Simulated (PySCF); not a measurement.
# C3H9Sb: a look at the electrons, part 3 of 4

Aim: take C3H9Sb and analyse its density (charges, bond critical points, surface potential), see where an electron leaves and enters, compute its lowest excited states, localise its valence orbitals and measure its response to a uniform field.

PySCF 2.14.0; Gaussian basis, gas phase. Earlier steps stand in the parts before.

## Step 6: Excited states (HF/def2-svp)

The input, input.py:

```python
import numpy as np
from pyscf import gto, scf, dft, tdscf
from pyscf.scf import atom_ks, atom_hf
from scipy.linalg import block_diag

def solve(mol, dm0=None, hcore=None):
    mf = scf.UHF(mol) if mol.spin else scf.RHF(mol)
    mf = mf.density_fit(auxbasis='def2-universal-jkfit')
    mf.conv_tol, mf.max_cycle = 1e-8, 80
    if hcore is not None:
        mf.get_hcore = lambda *args: hcore
    mf.kernel(dm0)
    if not mf.converged:
        mf = mf.newton().run(mf.mo_coeff, mf.mo_occ, max_cycle=30)
    assert mf.converged, 'SCF not converged'
    return mf

mol = gto.M(atom='''
C      0.79546    -1.63827     0.74569
Sb    -0.00105     0.00067    -0.43154
C      1.02444     1.50359     0.74946
C     -1.81418     0.13096     0.75136
H      0.69078    -1.41390     1.80173
H      1.84350    -1.78370     0.51384
H      0.25598    -2.55109     0.51970
H      0.88815     1.29425     1.80498
H      0.62418     2.48723     0.51783
H      2.08253     1.49608     0.51778
H     -1.56415     0.11057     1.80663
H     -2.33684     1.05265     0.52460
H     -2.46488    -0.70420     0.52249
''', basis='def2-svp', ecp={'Sb': 'def2-svp'}, charge=0, spin=0, verbose=4)
mf = solve(mol)
td = mf.TDHF()
td.nstates, td.singlet, td.conv_tol = 5, True, 1e-5
td.kernel()
td.analyze()
x, y = np.array([p[0] for p in td.xy]), np.array([p[1] + 0 * p[0] for p in td.xy])
f, mu = td.oscillator_strength(), td.transition_dipole()
nto = [td.get_nto(state=i + 1, verbose=4) for i in range(len(td.e))]
# spherically averaged free atoms, for the promolecule
atm = scf.atom_hf.get_atm_nrhf(mol)
pro = block_diag(*[(atm[a[0]][2] * atm[a[0]][3]) @ atm[a[0]][2].T for a in mol._atom])
np.savez('result.npz', e=td.e, f=f, ok=td.converged, w=[n[0] for n in nto], nto=[n[1] for n in nto], x=x, y=y, c=mf.mo_coeff, occ=mf.mo_occ, eps=mf.mo_energy, pro=pro, mu=mu)
```

Command:

```
$ OMP_NUM_THREADS=1 python input.py
```

What it wrote:

```text
[ENV] PYSCF_TMPDIR <dir>
[ENV] PYSCF_MAX_MEMORY 1650
[INPUT] verbose = 4
[INPUT] num. atoms = 13
[INPUT] num. electrons = 50
[INPUT] charge = 0
[INPUT] spin (= nelec alpha-beta = 2S) = 0
[INPUT] symmetry False subgroup None
[INPUT] Mole.unit = angstrom
[INPUT] Symbol           X                Y                Z      unit          X                Y                Z       unit  Magmom
[INPUT]  1 C      0.795460000000  -1.638270000000   0.745690000000 AA    1.503201543047  -3.095881618091   1.409149873827 Bohr   0.0
[INPUT]  2 Sb    -0.001050000000   0.000670000000  -0.431540000000 AA   -0.001984212431   0.001266116503  -0.815492411795 Bohr   0.0
[INPUT]  3 C      1.024440000000   1.503590000000   0.749460000000 AA    1.935911031049   2.841373303635   1.416274141317 Bohr   0.0
[INPUT]  4 C     -1.814180000000   0.130960000000   0.751360000000 AA   -3.428303340663   0.247478533273   1.419864620953 Bohr   0.0
[INPUT]  5 H      0.690780000000  -1.413900000000   1.801730000000 AA    1.305385012327  -2.671883767523   3.404776250413 Bohr   0.0
[INPUT]  6 H      1.843500000000  -1.783700000000   0.513840000000 AA    3.483710110636  -3.370704488387   0.971016871847 Bohr   0.0
[INPUT]  7 H      0.255980000000  -2.551090000000   0.519700000000 AA    0.483732093366  -4.820861419117   0.982090666936 Bohr   0.0
[INPUT]  8 H      0.888150000000   1.294250000000   1.804980000000 AA    1.678360257532   2.445778036718   3.410917860317 Bohr   0.0
[INPUT]  9 H      0.624180000000   2.487230000000   0.517830000000 AA    1.179529252431   4.700183508802   0.978556879084 Bohr   0.0
[INPUT] 10 H      2.082530000000   1.496080000000   0.517780000000 AA    3.935411346190   2.827181460439   0.978462392777 Bohr   0.0
[INPUT] 11 H     -1.564150000000   0.110570000000   1.806630000000 AA   -2.955815117738   0.208947017593   3.414035908423 Bohr   0.0
[INPUT] 12 H     -2.336840000000   1.052650000000   0.524600000000 AA   -4.415987596929   1.989220205023   0.991350324947 Bohr   0.0
[INPUT] 13 H     -2.464880000000  -0.704200000000   0.522490000000 AA   -4.657948129918  -1.330745136919   0.987363002824 Bohr   0.0

nuclear repulsion = 208.345903482969
number of shells = 55
number of NR pGTOs = 196
number of NR cGTOs = 113
basis = def2-svp
ecp = {'Sb': 'def2-svp'}

******** <class 'pyscf.df.df_jk.DFRHF'> ********
method = DFRHF
initial guess = minao
damping factor = 0
level_shift factor = 0
DIIS = <class 'pyscf.scf.diis.CDIIS'>
diis_start_cycle = 1
diis_space = 8
diis_damp = 0
SCF conv_tol = 1e-08
SCF conv_tol_grad = None
SCF max_cycles = 80
direct_scf = False
Set gradient conv threshold to 0.0001
Initial guess from minao.
******** <class 'pyscf.df.df.DF'> ********
auxbasis = def2-universal-jkfit
init E= -332.026790742108
  HOMO = -0.761383952358615  LUMO = -0.455030945960103  gap/eV = 8.33629
cycle= 1 E= -356.836642832665  delta_E= -24.8  |g|= 2.09  |ddm|= 9.83
  HOMO = 0.00245525141754399  LUMO = 0.146049861345967  gap/eV = 3.90741
cycle= 2 E= -357.77303599573  delta_E= -0.936  |g|= 1.04  |ddm|= 5.25
  HOMO = -0.279546343250507  LUMO = 0.137908709971742  gap/eV = 11.35953
cycle= 3 E= -357.989573579103  delta_E= -0.217  |g|= 0.0806  |ddm|= 1.34
  HOMO = -0.315114497235822  LUMO = 0.128981837717673  gap/eV = 12.08448
cycle= 4 E= -357.993463357515  delta_E= -0.00389  |g|= 0.0297  |ddm|= 0.161
  HOMO = -0.314323098380342  LUMO = 0.132108067355559  gap/eV = 12.14801
cycle= 5 E= -357.99400180432  delta_E= -0.000538  |g|= 0.0103  |ddm|= 0.0657
  HOMO = -0.31639765174811  LUMO = 0.131197054085256  gap/eV = 12.17967
cycle= 6 E= -357.994079282858  delta_E= -7.75e-05  |g|= 0.00273  |ddm|= 0.0278
  HOMO = -0.317143058661776  LUMO = 0.130900717624302  gap/eV = 12.19189
cycle= 7 E= -357.994085031134  delta_E= -5.75e-06  |g|= 0.000406  |ddm|= 0.00973
  HOMO = -0.317155268061683  LUMO = 0.130922749309674  gap/eV = 12.19282
cycle= 8 E= -357.994085175883  delta_E= -1.45e-07  |g|= 7.06e-05  |ddm|= 0.00155
  HOMO = -0.317166402060675  LUMO = 0.130912981583867  gap/eV = 12.19286
cycle= 9 E= -357.994085179904  delta_E= -4.02e-09  |g|= 1.54e-05  |ddm|= 0.000333
  HOMO = -0.317167527857896  LUMO = 0.130912044172469  gap/eV = 12.19287
Extra cycle  E= -357.994085180086  delta_E= -1.83e-10  |g|= 6.04e-06  |ddm|= 6.44e-05
converged SCF energy = -357.994085180086

******** <class 'pyscf.tdscf.rhf.TDHF'> for <class 'pyscf.df.df_jk.DFRHF'> ********
nstates = 5 singlet
deg_eia_thresh = 1.000e-03
wfnsym = None
conv_tol = 1e-05
eigh lindep = 1e-12
eigh level_shift = 0
eigh max_cycle = 100

Excitation energies (eV)
[6.48660835 6.49440548 8.53483449 8.65930567 8.69082273]

** Singlet excitation energies and oscillator strengths **
Excited State   1:      6.48661 eV    191.14 nm  f=0.2510
      25 -> 26        0.69019
Excited State   2:      6.49441 eV    190.91 nm  f=0.2518
      25 -> 27       -0.69011
Excited State   3:      8.53483 eV    145.27 nm  f=0.0000
      23 -> 26       -0.48144
      24 -> 27        0.49299
Excited State   4:      8.65931 eV    143.18 nm  f=0.0553
      23 -> 27        0.10743
      24 -> 26        0.18990
      25 -> 28       -0.65405
Excited State   5:      8.69082 eV    142.66 nm  f=0.3227
      23 -> 26       -0.25053
      23 -> 27        0.39934
      23 -> 28        0.12705
      24 -> 26       -0.40618
      24 -> 27       -0.24275

** Transition electric dipole moments (AU) **
state          X           Y           Z        Dip. S.      Osc.
  1        -0.0377     -1.2563     -0.0015      1.5796      0.2510
  2         1.2574     -0.0366     -0.0032      1.5824      0.2518
  3        -0.0027     -0.0135     -0.0003      0.0002      0.0000
  4        -0.1083     -0.0035     -0.4991      0.2608      0.0553
  5         1.1134      0.5251     -0.0025      1.5155      0.3227

WARN: ECP detected. Skipping calculation of transition velocity and magnetic dipole moments, which have not yet been implemented.

State 1: 6.48661 eV  NTO largest component 0.979598206833996
    occ-NTO: 0.997214 (MO #25)
    vir-NTO: 0.986031 (MO #26)
State 2: 6.49441 eV  NTO largest component 0.9794589679931219
    occ-NTO: 0.997220 (MO #25)
    vir-NTO: 0.985965 (MO #27)
State 3: 8.53483 eV  NTO largest component 0.5102050937768897
    occ-NTO: 0.997877 (MO #24)
    vir-NTO: 0.975790 (MO #27)
State 4: 8.65931 eV  NTO largest component 0.8804756326671054
    occ-NTO: 0.996344 (MO #25)
    vir-NTO: 0.988831 (MO #28)
State 5: 8.69082 eV  NTO largest component 0.5065217825359979
    occ-NTO: 0.841785 (MO #23) + 0.532710 (MO #24)
    vir-NTO: 0.851403 (MO #26) + -0.416069 (MO #27)
Spherically averaged atomic HF for {'C', 'H', 'Sb'}

******** <class 'pyscf.scf.atom_hf.AtomSphAverageRHF'> ********
method = AtomSphAverageRHF
initial guess = minao
damping factor = 0
level_shift factor = 0
DIIS = <class 'pyscf.scf.diis.CDIIS'>
diis_start_cycle = 1
diis_space = 8
diis_damp = 0
SCF conv_tol = 1e-09
SCF conv_tol_grad = None
SCF max_cycles = 50
direct_scf = True
direct_scf_tol = 1e-13
atom = C
Set gradient conv threshold to 3.16228e-05
init E= -37.2333149440104
cycle= 1 E= -37.2800860473189  delta_E= -0.0468  |g|=    0  |ddm|= 0.442
cycle= 2 E= -37.2840519877499  delta_E= -0.00397  |g|=    0  |ddm|= 0.177
cycle= 3 E= -37.2844600537633  delta_E= -0.000408  |g|=    0  |ddm|= 0.0341
cycle= 4 E= -37.2844632102069  delta_E= -3.16e-06  |g|=    0  |ddm|= 0.00702
cycle= 5 E= -37.2844632104836  delta_E= -2.77e-10  |g|=    0  |ddm|= 4.49e-05
Extra cycle  E= -37.284463210485  delta_E= -1.4e-12  |g|=    0  |ddm|= 4.1e-06
Atomic HF for atom  C  converged. SCF energy = -37.284463210485

******** <class 'pyscf.scf.atom_hf.AtomSphAverageRHF'> ********
method = AtomSphAverageRHF
initial guess = minao
damping factor = 0
level_shift factor = 0
DIIS = <class 'pyscf.scf.diis.CDIIS'>
diis_start_cycle = 1
diis_space = 8
diis_damp = 0
SCF conv_tol = 1e-09
SCF conv_tol_grad = None
SCF max_cycles = 50
direct_scf = True
direct_scf_tol = 1e-13
atom = Sb
Set gradient conv threshold to 3.16228e-05
init E= -213.309652752471
cycle= 1 E= -238.557818651699  delta_E= -25.2  |g|=    0  |ddm|= 8.81
cycle= 2 E= -238.96159678112  delta_E= -0.404  |g|=    0  |ddm|= 2.97
cycle= 3 E= -238.991732182491  delta_E= -0.0301  |g|=    0  |ddm|= 0.467
cycle= 4 E= -238.991803828537  delta_E= -7.16e-05  |g|=    0  |ddm|= 0.0542
cycle= 5 E= -238.991807728972  delta_E= -3.9e-06  |g|=    0  |ddm|= 0.0143
cycle= 6 E= -238.991807741259  delta_E= -1.23e-08  |g|=    0  |ddm|= 0.000746
cycle= 7 E= -238.991807741261  delta_E= -2.39e-12  |g|=    0  |ddm|= 1.06e-05
Extra cycle  E= -238.991807741261  delta_E= 1.99e-13  |g|=    0  |ddm|= 1.43e-07
Atomic HF for atom  Sb  converged. SCF energy = -238.991807741261

******** 1 electron system ********
Atomic HF for atom  H  converged. SCF energy = -0.499278405714347
```

It took 97 s on 1 thread of Intel Xeon Platinum 8488C (Sapphire Rapids), shared host; peak memory 0.45 GiB.

## Step 7: Post-processing

TDHF singlet states:

| state | energy (eV) | f | leading pair's weight |
| --- | --- | --- | --- |
| S1 | 6.49 | 0.251 | 0.98 |
| S2 | 6.49 | 0.252 | 0.98 |
| S3 | 8.54 | 0.000 | 0.51 |
| S4 | 8.66 | 0.055 | 0.88 |
| S5 | 8.69 | 0.323 | 0.51 |

Natural transition orbitals.

8.66 eV (143 nm), f = 0.055; the leading pair carries 88 %; hole on Sb2 (61 %) and C1, C3 and C4 (9 % each), electron on Sb2 (15 %), C1, C3 and C4 (9 % each) and H5, H8 and H11 (8 % each); their centroids lie 1.3 Å apart. In canonical orbitals it is mainly HOMO → LUMO+2 (86 %). The HOMO–LUMO gap is 12.19 eV.

## Step 8: Localised orbitals (r2SCAN/def2-tzvp)

The input, input.py:

```python
import numpy as np
from pyscf import gto, scf, dft, lo
from pyscf.data.elements import chemcore

def solve(mol, dm0=None, hcore=None):
    mf = (dft.UKS if mol.spin else dft.RKS)(mol, xc='r2scan')
    mf.grids.level = 3
    mf = mf.density_fit(auxbasis='def2-universal-jkfit')
    mf.conv_tol, mf.max_cycle = 1e-8, 80
    if hcore is not None:
        mf.get_hcore = lambda *args: hcore
    mf.kernel(dm0)
    if not mf.converged:
        mf = mf.newton().run(mf.mo_coeff, mf.mo_occ, max_cycle=30)
    assert mf.converged, 'SCF not converged'
    return mf

mol = gto.M(atom='''
C      0.79546    -1.63827     0.74569
Sb    -0.00105     0.00067    -0.43154
C      1.02444     1.50359     0.74946
C     -1.81418     0.13096     0.75136
H      0.69078    -1.41390     1.80173
H      1.84350    -1.78370     0.51384
H      0.25598    -2.55109     0.51970
H      0.88815     1.29425     1.80498
H      0.62418     2.48723     0.51783
H      2.08253     1.49608     0.51778
H     -1.56415     0.11057     1.80663
H     -2.33684     1.05265     0.52460
H     -2.46488    -0.70420     0.52249
''', basis='def2-tzvp', ecp={'Sb': 'def2-tzvp'}, charge=0, spin=0, verbose=4)
mf = solve(mol)
occ_all = mf.mo_coeff[:, mf.mo_occ > 0]
occ = occ_all[:, chemcore(mol):]
pm = lo.PM(mol, occ, pop_method='meta_lowdin')
loc = pm.kernel()
for _ in range(5):
    new, stable = pm.stability_jacobi(return_status=True)
    if stable:
        break
    loc = pm.kernel(new)
fock, s = mf.get_fock(), mf.get_ovlp()
ortho = lo.orth_ao(mol, 'meta_lowdin')
labels = mol.ao_labels(fmt=None)
vir = loc[:, :0]
both = np.hstack([loc, vir])
p = (ortho.T @ s @ both) ** 2
pop = np.array([p[[l[0] == a for l in labels]].sum(0) for a in range(mol.natm)])
spd = np.array([[p[[l[0] == a and l[2][-1] == k for l in labels]].sum(0) for k in 'spd'] for a in range(mol.natm)])
eps = np.einsum('pi,pq,qi->i', both, fock, both)
for i in np.argsort(eps):
    top = np.argsort(-pop[:, i])[:3]
    print('%3d %s %9.4f Eh ' % (i + 1, 'occ' if i < loc.shape[1] else 'vir', eps[i]), '  '.join('%s%d %.3f' % (mol.atom_symbol(a), a + 1, pop[a, i]) for a in top))
np.savez('result.npz', c=both, nocc=loc.shape[1], pop=pop, spd=spd, eps=eps, e=mf.e_tot)
```

Command:

```
$ OMP_NUM_THREADS=1 python input.py
```

What it wrote:

```text
[ENV] PYSCF_TMPDIR <dir>
[ENV] PYSCF_MAX_MEMORY 1650
[INPUT] verbose = 4
[INPUT] num. atoms = 13
[INPUT] num. electrons = 50
[INPUT] charge = 0
[INPUT] spin (= nelec alpha-beta = 2S) = 0
[INPUT] symmetry False subgroup None
[INPUT] Mole.unit = angstrom
[INPUT] Symbol           X                Y                Z      unit          X                Y                Z       unit  Magmom
[INPUT]  1 C      0.795460000000  -1.638270000000   0.745690000000 AA    1.503201543047  -3.095881618091   1.409149873827 Bohr   0.0
[INPUT]  2 Sb    -0.001050000000   0.000670000000  -0.431540000000 AA   -0.001984212431   0.001266116503  -0.815492411795 Bohr   0.0
[INPUT]  3 C      1.024440000000   1.503590000000   0.749460000000 AA    1.935911031049   2.841373303635   1.416274141317 Bohr   0.0
[INPUT]  4 C     -1.814180000000   0.130960000000   0.751360000000 AA   -3.428303340663   0.247478533273   1.419864620953 Bohr   0.0
[INPUT]  5 H      0.690780000000  -1.413900000000   1.801730000000 AA    1.305385012327  -2.671883767523   3.404776250413 Bohr   0.0
[INPUT]  6 H      1.843500000000  -1.783700000000   0.513840000000 AA    3.483710110636  -3.370704488387   0.971016871847 Bohr   0.0
[INPUT]  7 H      0.255980000000  -2.551090000000   0.519700000000 AA    0.483732093366  -4.820861419117   0.982090666936 Bohr   0.0
[INPUT]  8 H      0.888150000000   1.294250000000   1.804980000000 AA    1.678360257532   2.445778036718   3.410917860317 Bohr   0.0
[INPUT]  9 H      0.624180000000   2.487230000000   0.517830000000 AA    1.179529252431   4.700183508802   0.978556879084 Bohr   0.0
[INPUT] 10 H      2.082530000000   1.496080000000   0.517780000000 AA    3.935411346190   2.827181460439   0.978462392777 Bohr   0.0
[INPUT] 11 H     -1.564150000000   0.110570000000   1.806630000000 AA   -2.955815117738   0.208947017593   3.414035908423 Bohr   0.0
[INPUT] 12 H     -2.336840000000   1.052650000000   0.524600000000 AA   -4.415987596929   1.989220205023   0.991350324947 Bohr   0.0
[INPUT] 13 H     -2.464880000000  -0.704200000000   0.522490000000 AA   -4.657948129918  -1.330745136919   0.987363002824 Bohr   0.0

nuclear repulsion = 208.345903482969
number of shells = 85
number of NR pGTOs = 301
number of NR cGTOs = 197
basis = def2-tzvp
ecp = {'Sb': 'def2-tzvp'}

******** <class 'pyscf.df.df_jk.DFRKS'> ********
method = DFRKS
initial guess = minao
damping factor = 0
level_shift factor = 0
DIIS = <class 'pyscf.scf.diis.CDIIS'>
diis_start_cycle = 1
diis_space = 8
diis_damp = 0
SCF conv_tol = 1e-08
SCF conv_tol_grad = None
SCF max_cycles = 80
direct_scf = False
XC library pyscf.dft.libxc version 7.0.0
    S. Lehtola, C. Steigemann, M. J.T. Oliveira, and M. A.L. Marques.,  SoftwareX 7, 1–5 (2018)
XC functionals = r2scan
    J. W. Furness, A. D. Kaplan, J. Ning, J. P. Perdew, and J. Sun.,  J. Phys. Chem. Lett. 11, 8208-8215 (2020)
    J. W. Furness, A. D. Kaplan, J. Ning, J. P. Perdew, and J. Sun.,  J. Phys. Chem. Lett. 11, 9248-9248 (2020)
    J. W. Furness, A. D. Kaplan, J. Ning, J. P. Perdew, and J. Sun.,  J. Phys. Chem. Lett. 11, 8208-8215 (2020)
    J. W. Furness, A. D. Kaplan, J. Ning, J. P. Perdew, and J. Sun.,  J. Phys. Chem. Lett. 11, 9248-9248 (2020)
radial grids:
    Treutler-Ahlrichs [JCP 102, 346 (1995); DOI:10.1063/1.469408] (M4) radial grids

becke partition: Becke, JCP 88, 2547 (1988); DOI:10.1063/1.454033
pruning grids: <function nwchem_prune at 0x7ee911a63600>
grids dens level: 3
symmetrized grids: False
atomic radii adjust function: <function treutler_atomic_radii_adjust at 0x7ee911a63ba0>
small_rho_cutoff = 0
Set gradient conv threshold to 0.0001
[... 1 set-up line as earlier in the session ...]
tot grids = 152584
init E= -321.41308380357
  HOMO = -0.7140039708005  LUMO = -0.526157901009976  gap/eV = 5.11155
cycle= 1 E= -357.960274596189  delta_E= -36.5  |g|= 3.26  |ddm|= 15.9
  HOMO = 0.058361400462104  LUMO = 0.108118207787542  gap/eV = 1.35395
cycle= 2 E= -354.555491380834  delta_E=  3.4  |g|= 5.32  |ddm|= 43.1
  HOMO = -0.212121053944944  LUMO = -0.0140220423913129  gap/eV = 5.39055
cycle= 3 E= -360.017027327905  delta_E= -5.46  |g|= 0.391  |ddm|= 42.5
  HOMO = -0.182896341909716  LUMO = 0.0107066382484896  gap/eV = 5.26821
cycle= 4 E= -360.007602060961  delta_E= 0.00943  |g|= 0.392  |ddm|= 0.784
  HOMO = -0.202092446135145  LUMO = -0.00117908402629651  gap/eV = 5.46713
cycle= 5 E= -360.045167254987  delta_E= -0.0376  |g|= 0.0697  |ddm|= 0.459
  HOMO = -0.209173971819595  LUMO = -0.00718162282176437  gap/eV = 5.49649
cycle= 6 E= -360.046407940627  delta_E= -0.00124  |g|= 0.0145  |ddm|= 0.0685
  HOMO = -0.210532393441014  LUMO = -0.00803024068886481  gap/eV = 5.51036
cycle= 7 E= -360.046459520607  delta_E= -5.16e-05  |g|= 0.00307  |ddm|= 0.0183
  HOMO = -0.210231833748146  LUMO = -0.00782131757160247  gap/eV = 5.50787
cycle= 8 E= -360.046462086736  delta_E= -2.57e-06  |g|= 0.000803  |ddm|= 0.00478
  HOMO = -0.21027722100041  LUMO = -0.00785185890850839  gap/eV = 5.50827
cycle= 9 E= -360.046462236721  delta_E= -1.5e-07  |g|= 0.000436  |ddm|= 0.00107
  HOMO = -0.210288051432974  LUMO = -0.00786213067625109  gap/eV = 5.50829
cycle= 10 E= -360.046462285863  delta_E= -4.91e-08  |g|= 7.66e-05  |ddm|= 0.000443
  HOMO = -0.210286388567695  LUMO = -0.00785810335066262  gap/eV = 5.50835
cycle= 11 E= -360.046462287351  delta_E= -1.49e-09  |g|= 1.02e-05  |ddm|= 9.88e-05
  HOMO = -0.210285649582563  LUMO = -0.00785787285660884  gap/eV = 5.50834
Extra cycle  E= -360.046462287361  delta_E= -9.55e-12  |g|= 9.4e-06  |ddm|= 3.79e-05
converged SCF energy = -360.046462287361

WARN: Weak orthogonality for localized orbitals 1.7701168678726526e-09

******** <class 'pyscf.lo.pipek.PipekMezey'> ********
conv_tol = 1e-06
conv_tol_grad = None
max_cycle = 100
max_stepsize = 0.05
max_iters = 20
kf_interval = 5
kf_trust_region = 5
ah_start_tol = 1000000000.0
ah_start_cycle = 1
ah_level_shift = 0
ah_conv_tol = 1e-12
ah_lindep = 1e-14
ah_max_cycle = 40
ah_trust_region = 3
init_guess = atomic
algorithm = ciah
pop_method = meta_lowdin
exponent = 2
Set conv_tol_grad to 0.000316228

WARN: Weak orthogonality for localized orbitals 1.7701168678726526e-09

Init f(x)= 11.34326945974  |g|= 0.500524
macro= 1  f(x)= 12.104478066391  delta_f= 0.761209  |g|= 0.612333  4 KF 20 Hx
macro= 2  f(x)= 12.280105406285  delta_f= 0.175627  |g|= 0.328519  3 KF 13 Hx
macro= 3  f(x)= 12.308674905984  delta_f= 0.0285695  |g|= 0.00508916  5 KF 28 Hx
macro= 4  f(x)= 12.308732139842  delta_f= 5.72339e-05  |g|= 0.0010024  4 KF 21 Hx
macro= 5  f(x)= 12.308741228776  delta_f= 9.08893e-06  |g|= 0.0010024  1 KF 3 Hx
macro= 6  f(x)= 12.308741324799  delta_f= 9.60231e-08  |g|= 3.01934e-05  1 KF 2 Hx
macro X = 6  f(x)= 12.308741324799  |g|= 3.01934e-05  12 intor 18 KF 87 Hx

WARN: Weak orthogonality for localized orbitals 1.7701168678726526e-09

Rotating orbital pair (11,5) by 0.25 Pi. delta_f= 0.1393795159745

WARN: Weak orthogonality for localized orbitals 1.7701168678726526e-09

******** <class 'pyscf.lo.pipek.PipekMezey'> ********
conv_tol = 1e-06
conv_tol_grad = None
max_cycle = 100
max_stepsize = 0.05
max_iters = 20
kf_interval = 5
kf_trust_region = 5
ah_start_tol = 1000000000.0
ah_start_cycle = 1
ah_level_shift = 0
ah_conv_tol = 1e-12
ah_lindep = 1e-14
ah_max_cycle = 40
ah_trust_region = 3
init_guess = atomic
algorithm = ciah
pop_method = meta_lowdin
exponent = 2
Set conv_tol_grad to 0.000316228
Init f(x)= 12.448120840774  |g|= 0.045268
macro= 1  f(x)= 12.448427319611  delta_f= 0.000306479  |g|= 0.045268  1 KF 3 Hx
macro= 2  f(x)= 12.448427319616  delta_f= 4.27747e-12  |g|= 4.54834e-05  1 KF 1 Hx
macro X = 2  f(x)= 12.448427319616  |g|= 4.54834e-05  4 intor 2 KF 4 Hx

WARN: Weak orthogonality for localized orbitals 1.7701168678726526e-09

PipekMezey is stable in the Jacobi stability analysis

WARN: Weak orthogonality for localized orbitals 1.7701168678726526e-09

  2 occ   -1.2150 Eh  Sb2 1.000  C3 0.000  C1 0.000
  4 occ   -1.2066 Eh  Sb2 0.993  C1 0.003  C3 0.003
  5 occ   -1.2025 Eh  Sb2 0.993  C4 0.003  C3 0.002
  3 occ   -1.1948 Eh  Sb2 0.979  C3 0.010  C1 0.008
  1 occ   -1.1709 Eh  Sb2 0.969  C4 0.020  C1 0.006
 15 occ   -0.4523 Eh  C4 0.563  H13 0.434  Sb2 0.002
 11 occ   -0.4522 Eh  C1 0.563  H6 0.434  Sb2 0.001
  8 occ   -0.4522 Eh  C3 0.563  H10 0.434  Sb2 0.001
  7 occ   -0.4522 Eh  C4 0.563  H12 0.434  Sb2 0.002
 18 occ   -0.4518 Eh  C1 0.563  H7 0.435  Sb2 0.001
  6 occ   -0.4510 Eh  C3 0.563  H9 0.435  Sb2 0.001
 10 occ   -0.4504 Eh  C3 0.563  H8 0.434  Sb2 0.002
 13 occ   -0.4502 Eh  C4 0.563  H11 0.434  Sb2 0.002
 14 occ   -0.4501 Eh  C1 0.563  H5 0.434  Sb2 0.002
  9 occ   -0.4321 Eh  Sb2 0.951  C1 0.016  C3 0.015
 16 occ   -0.3318 Eh  C4 0.829  Sb2 0.147  C3 0.009
 17 occ   -0.3283 Eh  C1 0.828  Sb2 0.147  C3 0.009
 12 occ   -0.3270 Eh  C3 0.828  Sb2 0.147  C1 0.009
```

Run time: 55 s. Hardware: 1 thread of Intel Xeon Platinum 8488C (Sapphire Rapids), shared host; peak memory 0.78 GiB.

[end of part 3 of 4]
